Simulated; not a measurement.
**SiAsH5 (SMILES [SiH3][AsH2]): single points off equilibrium**

How do the functionals fare away from a minimum? The structure is a structure displaced at random from a GFN2-xTB minimum.

Program: an electronic-structure code, Gaussian basis. Level of theory: single points in def2-TZVPP. These are calculated values, not measurements.

Correlated methods freeze the cores. Filled d shells of the heavier atoms are correlated.

## 1. Where the work starts

SMILES `[SiH3][AsH2]`, 7 atoms, charge 0, spin multiplicity 1.

Atoms are counted from 1 here; the program's logs count them from 0.

Bond lengths: Si1–As2 2.177 Å, Si1–H3 1.455 Å, Si1–H4 1.564 Å, Si1–H5 1.532 Å, As2–H6 1.489 Å, As2–H7 1.504 Å. Angles: As2–Si1–H3 112.4°, As2–Si1–H4 112.6°, As2–Si1–H5 119.2°, H3–Si1–H4 92.5°, H3–Si1–H5 116.2°, H4–Si1–H5 99.7°, Si1–As2–H6 83.5°, Si1–As2–H7 101.8°, H6–As2–H7 88.1°.

Coordinates:

```xyz
7

Si   -0.61430   -0.37970   -0.28210
As    0.84020    0.17840    1.23820
H    -1.88120   -0.80760    0.29210
H    -0.33370   -1.79290   -0.89170
H    -0.70080    0.44420   -1.57020
H     0.30600    1.54790    1.00400
H     2.03130    0.55500    0.40140
```

## 2. CCSD(T)/def2-TZVPP

The input, run/in.yaml:

```yaml
crystal:
  periodic: [false, false, false]
  atoms:
    - {symbol: Si, position_ang: [-0.614300, -0.379700, -0.282100]}
    - {symbol: As, position_ang: [0.840200, 0.178400, 1.238200]}
    - {symbol: H, position_ang: [-1.881200, -0.807600, 0.292100]}
    - {symbol: H, position_ang: [-0.333700, -1.792900, -0.891700]}
    - {symbol: H, position_ang: [-0.700800, 0.444200, -1.570200]}
    - {symbol: H, position_ang: [0.306000, 1.547900, 1.004000]}
    - {symbol: H, position_ang: [2.031300, 0.555000, 0.401400]}
basis:
  gaussian: {orbitals: def2-TZVPP}
correlation: {method: ccsd_t}
output: {forces: true}
```

The command line of these runs was not kept.

Output, shortened:

```text
Functional definition: HF
  name "HF"
  cite "Fock, Z. Phys. 61, 126 (1930) doi:10.1007/BF01340294"
  parent pbe
[...]
932 factors; integrals over basis functions are off by at most 8.7e-4 eV
[...]
mean field -68736.52706490 eV, -2526.0207783438 hartree, gradient 2.1e-6 eV, S^2 0.000000; 0 other end points of the search recorded, 0 dependent functions left out
14 core orbitals not correlated: weight in the atoms' cores, before any rotation towards them, 1.000 or more for the frozen orbitals, at most 0.000 for the correlated occupied ones
reference -68736.52706490 eV, -2526.0207783438 hartree; 12, 12 occupied and 134, 134 virtual orbitals, 932 factors
second order -11.31172236 eV of doubles, -0.00000000 eV of singles
cycle   1  -11.79332294 eV  change   -4.8e-1 eV  update   8.4e-2
[...]
cycle   9  -12.24684616 eV  change    2.2e-6 eV  update   8.3e-6
perturbative correction -0.42594185 eV, -0.0156530744 hartree
[...]
Total energy: -68749.19985292 eV, -2526.4864947136 hartree
Atom 0 at    -0.614300    -0.379700    -0.282100 Å, force    -0.961198    -2.637822    -4.046105 eV/Å
Atom 1 at     0.840200     0.178400     1.238200 Å, force     1.657889     0.611250     2.198720 eV/Å
Atom 2 at    -1.881200    -0.807600     0.292100 Å, force    -0.619306     0.655646     0.453354 eV/Å
Atom 3 at    -0.333700    -1.792900    -0.891700 Å, force     0.258912     0.957411     0.430261 eV/Å
Atom 4 at    -0.700800     0.444200    -1.570200 Å, force    -0.190237    -0.084037     0.934329 eV/Å
Atom 5 at     0.306000     1.547900     1.004000 Å, force    -0.205734     0.767302     0.413377 eV/Å
Atom 6 at     2.031300     0.555000     0.401400 Å, force     0.059676    -0.269749    -0.383936 eV/Å
Dipole moment:     0.063052     0.175321     0.033567 e Å
```

Wall time 73 s (4 threads, shared host); peak memory 2 GiB.

## 3. PBE0-D4/def2-TZVPP

run/in.yaml: that of step 2 with these lines changed.

```diff
@@ -12,3 +12,3 @@
   gaussian: {orbitals: def2-TZVPP}
-correlation: {method: ccsd_t}
-output: {forces: true}
+hamiltonian: {xc: pbe0, dispersion: d4}
+output: {forces: true, orbitals: {seedname: orbitals}}
```

Output, shortened:

```text
Functional definition: PBE0
  name "PBE0"
  cite "Adamo & Barone, J. Chem. Phys. 110, 6158 (1999) doi:10.1063/1.478522"
  cite "Perdew, Burke & Ernzerhof, Phys. Rev. Lett. 77, 3865 (1996) doi:10.1103/PhysRevLett.77.3865"
[... 1 set-up line as earlier in the session ...]
[...]
1009 factors; their error is unknown
[...]
mean field -68789.12563330 eV, -2527.9537400796 hartree, gradient 5.3e-5 eV, S^2 0.000000; 0 other end points of the search recorded, 0 dependent functions left out
[...]
reference -68789.12566205 eV, -2527.9537411361 hartree; 26, 26 occupied and 134, 134 virtual orbitals, 1009 factors
Total energy: -68789.23235135 eV, -2527.9576618957 hartree
Atom 0 at    -0.614300    -0.379700    -0.282100 Å, force    -0.820115    -2.458155    -3.879642 eV/Å
Atom 1 at     0.840200     0.178400     1.238200 Å, force     1.540260     0.441297     2.226707 eV/Å
Atom 2 at    -1.881200    -0.807600     0.292100 Å, force    -0.679778     0.585359     0.480268 eV/Å
Atom 3 at    -0.333700    -1.792900    -0.891700 Å, force     0.253905     0.882988     0.405173 eV/Å
Atom 4 at    -0.700800     0.444200    -1.570200 Å, force    -0.194578    -0.057328     0.837017 eV/Å
Atom 5 at     0.306000     1.547900     1.004000 Å, force    -0.228833     0.837440     0.374720 eV/Å
Atom 6 at     2.031300     0.555000     0.401400 Å, force     0.129139    -0.231601    -0.444243 eV/Å
Dipole moment:     0.065185     0.170143     0.035949 e Å
```

It took 1.5 s on 4 threads, shared host; peak memory 0.33 GiB.

## 4. wB97M-V/def2-TZVPP

run/in.yaml: that of step 3 with these lines changed.

```diff
@@ -12,3 +12,3 @@
   gaussian: {orbitals: def2-TZVPP}
-hamiltonian: {xc: pbe0, dispersion: d4}
-output: {forces: true, orbitals: {seedname: orbitals}}
+hamiltonian: {xc: {name: wB97M-V}}
+output: {forces: true}
```

The log in run was not kept; the run's report gives a total energy of -68795.423817 eV.

Wall time 4.6 s (4 threads, shared host); peak memory 0.42 GiB.

## 5. r2SCAN-D4/def2-TZVPP

run/in.yaml: that of step 4 with these lines changed.

```diff
@@ -12,3 +12,3 @@
   gaussian: {orbitals: def2-TZVPP}
-hamiltonian: {xc: {name: wB97M-V}}
+hamiltonian: {xc: r2scan, dispersion: d4}
 output: {forces: true}
```

The log in run was not kept; the run's report gives a total energy of -68798.964328 eV.

Wall time 2.2 s (4 threads, shared host); peak memory 0.19 GiB.

## 6. PBE-D4/def2-TZVPP

run/in.yaml: that of step 5 with these lines changed.

```diff
@@ -12,3 +12,3 @@
   gaussian: {orbitals: def2-TZVPP}
-hamiltonian: {xc: r2scan, dispersion: d4}
+hamiltonian: {xc: pbe, dispersion: d4}
 output: {forces: true}
```

Output, shortened:

```text
Functional definition: PBE
  name "PBE"
[... 2 set-up lines as earlier in the session ...]
[...]
956 factors; their error is unknown
[...]
mean field -68786.41327308 eV, -2527.8540626800 hartree, gradient 1.8e-5 eV, S^2 0.000000; 0 other end points of the search recorded, 0 dependent functions left out
[...]
reference -68786.41331144 eV, -2527.8540640898 hartree; 26, 26 occupied and 134, 134 virtual orbitals, 956 factors
Total energy: -68786.54062161 eV, -2527.8587426524 hartree
Atom 0 at    -0.614300    -0.379700    -0.282100 Å, force    -0.776006    -2.250723    -3.767344 eV/Å
Atom 1 at     0.840200     0.178400     1.238200 Å, force     1.518151     0.162823     2.513547 eV/Å
Atom 2 at    -1.881200    -0.807600     0.292100 Å, force    -0.800679     0.487471     0.521622 eV/Å
Atom 3 at    -0.333700    -1.792900    -0.891700 Å, force     0.254918     0.724919     0.337892 eV/Å
Atom 4 at    -0.700800     0.444200    -1.570200 Å, force    -0.212578    -0.001103     0.659863 eV/Å
Atom 5 at     0.306000     1.547900     1.004000 Å, force    -0.282889     1.016154     0.303083 eV/Å
Atom 6 at     2.031300     0.555000     0.401400 Å, force     0.299083    -0.139541    -0.568663 eV/Å
Dipole moment:     0.069197     0.161157     0.048061 e Å
```

It took 1.1 s on 4 threads, shared host; peak memory 0.17 GiB.

## 7. revPBE-D4/def2-TZVPP

run/in.yaml: that of step 6 with these lines changed.

```diff
@@ -12,3 +12,3 @@
   gaussian: {orbitals: def2-TZVPP}
-hamiltonian: {xc: pbe, dispersion: d4}
+hamiltonian: {xc: {name: revPBE}, dispersion: d4}
 output: {forces: true}
```

Output, shortened:

```text
Functional definition: revPBE
  name "revPBE"
  cite "Zhang & Yang, Phys. Rev. Lett. 80, 890 (1998) doi:10.1103/PhysRevLett.80.890"
[... 1 set-up line as earlier in the session ...]
[...]
956 factors; their error is unknown
[...]
mean field -68793.48310673 eV, -2528.1138742746 hartree, gradient 9.4e-6 eV, S^2 0.000000; 0 other end points of the search recorded, 0 dependent functions left out
[...]
reference -68793.48315443 eV, -2528.1138760278 hartree; 26, 26 occupied and 134, 134 virtual orbitals, 956 factors
Total energy: -68793.85073912 eV, -2528.1273845158 hartree
Atom 0 at    -0.614300    -0.379700    -0.282100 Å, force    -0.828583    -2.281378    -3.830751 eV/Å
Atom 1 at     0.840200     0.178400     1.238200 Å, force     1.571734     0.156339     2.603335 eV/Å
Atom 2 at    -1.881200    -0.807600     0.292100 Å, force    -0.822867     0.493126     0.536566 eV/Å
Atom 3 at    -0.333700    -1.792900    -0.891700 Å, force     0.268988     0.702113     0.329133 eV/Å
Atom 4 at    -0.700800     0.444200    -1.570200 Å, force    -0.211025     0.018355     0.649613 eV/Å
Atom 5 at     0.306000     1.547900     1.004000 Å, force    -0.299584     1.049806     0.302603 eV/Å
Atom 6 at     2.031300     0.555000     0.401400 Å, force     0.321337    -0.138361    -0.590499 eV/Å
Dipole moment:     0.069498     0.161111     0.052997 e Å
```

Run time: 1.1 s. Hardware: 4 threads, shared host; peak memory 0.17 GiB.

## 8. CAM-B3LYP-D4/def2-TZVPP

run/in.yaml: that of step 7 with these lines changed.

```diff
@@ -12,3 +12,3 @@
   gaussian: {orbitals: def2-TZVPP}
-hamiltonian: {xc: {name: revPBE}, dispersion: d4}
+hamiltonian: {xc: {name: CAM-B3LYP}, dispersion: d4}
 output: {forces: true}
```

The log in run was not kept; the run's report gives a total energy of -68803.453343 eV.

It took 1.8 s on 4 threads, shared host; peak memory 0.37 GiB.

## 9. Side by side

```
      method  RMS force component (eV/Å)  RMS error against CCSD(T) (eV/Å)  angle to CCSD(T) forces (°)  dipole (D)
     CCSD(T)                       1.315                         reference                    reference        0.91
     PBE0-D4                       1.258                             0.089                          3.0        0.89
     wB97M-V                       1.291                             0.044                          1.6        0.92
   r2SCAN-D4                       1.247                             0.090                          2.6        0.90
      PBE-D4                       1.244                             0.216                          9.1        0.87
   revPBE-D4                       1.271                             0.223                          9.7        0.88
CAM-B3LYP-D4                       1.297                             0.042                          1.7        0.89
```

Energy less the free neutral atoms in their ground states at the same level (atoms from separate runs):

Differences are taken before rounding.

```
      method                    rung  energy less atoms (eV)  from CCSD(T) (eV)
      PBE-D4                     GGA                 -18.164             -0.268
   revPBE-D4                     GGA                 -17.896             +0.001
   r2SCAN-D4                meta-GGA                 -18.368             -0.471
     PBE0-D4                  hybrid                 -18.068             -0.171
CAM-B3LYP-D4  range-separated hybrid                 -18.477             -0.580
     wB97M-V  range-separated hybrid                 -18.369             -0.472
Hartree-Fock            wavefunction                 -12.972             +4.924
         MP2            wavefunction                 -17.433             +0.464
        CCSD            wavefunction                 -17.711             +0.186
     CCSD(T)            wavefunction                 -17.897                  0
```

Cost and force error (times from a shared host):

```
      method   time  RMS force error (eV/Å)
     CCSD(T)   73 s                       0
     PBE0-D4  1.5 s                   0.089
     wB97M-V  4.6 s                   0.044
   r2SCAN-D4  2.2 s                   0.090
      PBE-D4  1.1 s                   0.216
   revPBE-D4  1.1 s                   0.223
CAM-B3LYP-D4  1.8 s                   0.042
```

## 10. Summary of results

```
                                  quantity                                                                                                  value
energy less free atoms, CCSD(T)/def2-TZVPP                                                                                             -17.897 eV
                       RMS force component                                                                   1.244 to 1.315 eV/Å over the methods
                           RMS force error  PBE0-D4 0.089, wB97M-V 0.044, r2SCAN-D4 0.090, PBE-D4 0.216, revPBE-D4 0.223, CAM-B3LYP-D4 0.042 eV/Å
                    HOMO and LUMO, PBE0-D4                                                                                     -7.81 and -0.12 eV
                             T1 diagnostic                                                                                                  0.012
```

**Reading.** Against CCSD(T) the functionals' energies less atoms differ by -0.580 to +0.001 eV, PBE-D4 by -0.268 eV. A larger basis would deepen the CCSD(T) value, while the functionals are nearly converged already, so the order here is not reliable. The forces of CAM-B3LYP-D4 come nearest to CCSD(T), those of revPBE-D4 are farthest. Frozen-core CCSD(T) forces in triple zeta carry basis errors of their own, and this is one geometry, so small gaps rank nothing.
